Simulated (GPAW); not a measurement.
Write an ASE script for GPAW 26.7.0 that does the following.

```yaml
Task: relaxation of cell and atoms
Functional: PBEsol
Dispersion: D3(BJ)
Potentials_or_basis: PAW data sets generated in the run's folder for this functional
Cutoff: 800 eV
Basis: pw
k_mesh: 10 × 10 × 10
Occupations: fermi-dirac, width 0.05 eV
Spin: no spin polarisation
Maxiter: 150
Optimizer: BFGS
Fmax: 0.02 eV/Å
Max_steps: 60
Convergence: density=1e-05 forces=0.0001
```

HfB:

```
Hf B
1.0
     0.00000    2.31000    2.31000
     2.31000    0.00000    2.31000
     2.31000    2.31000    0.00000
Hf B
1 1
Cartesian
  2.3100 2.3100 2.3100
  0.0000 0.0000 0.0000
```

One way to write it, as run:

run.py

```python
from ase import Atoms
from ase.calculators.mixing import SumCalculator
from ase.filters import FrechetCellFilter
from ase.io import write
from ase.optimize import BFGS
from dftd3.ase import DFTD3
from gpaw import GPAW, PW, setup_paths

setup_paths.insert(0, '.')

atoms = Atoms(['Hf', 'B'],
              cell=[[0.0, 2.31, 2.31],
                    [2.31, 0.0, 2.31],
                    [2.31, 2.31, 0.0]],
              scaled_positions=[[0.5, 0.5, 0.5],
                                [0.0, 0.0, 0.0]],
              pbc=True)

calc = GPAW(mode=PW(800),
            xc='PBEsol',
            kpts={'size': (10, 10, 10), 'gamma': True},
            occupations={'name': 'fermi-dirac', 'width': 0.05},
            nbands=17,
            convergence={'density': 1e-05, 'forces': 0.0001},
            maxiter=150,
            txt='gpaw.txt')
atoms.calc = SumCalculator([calc, DFTD3(method='pbesol', damping='d3bj')])
opt = BFGS(FrechetCellFilter(atoms), trajectory='relax.traj', logfile='-')
done = opt.run(fmax=0.02, steps=60)
calc.write('gs.gpw')
write('result.traj', atoms)
print('Converged:', done)
print('Cell:', atoms.cell.cellpar().round(4))
print('Volume:', round(atoms.get_volume(), 4))
print(atoms.get_scaled_positions().round(5))
```

Potentials or basis: PAW data sets generated in the run's folder for this functional, pw.

The run is started by

```bash
$ gpaw-setup -f PBEsol B Hf
$ OMP_NUM_THREADS=1 python run.py
```

It gave:

* Relaxed volume: 13.49 Å³/atom
* Relaxed cell: a = 3.366 Å, b = 3.366 Å, c = 3.366 Å, α = 60.00°, β = 60.00°, γ = 60.00°
* Space group after relaxing (to 0.05 Å): Fm-3m (No. 225)
* Energy gained by relaxing: 68.3 meV/atom
* Ionic steps: 4
* Pressure after relaxing: 0.0 GPa
* Band gap on the k mesh: none (metal or under the smearing width)
* Dispersion energy per atom: -0.372 eV

Caveat: the real-space grid changes only in steps as the cell moves; pairwise dispersion overbinds metals, which lowers pressure and volume.

It took 70 s on 1 thread of Arm Neoverse V2, with other jobs on the host, peak memory 0.23 GiB.
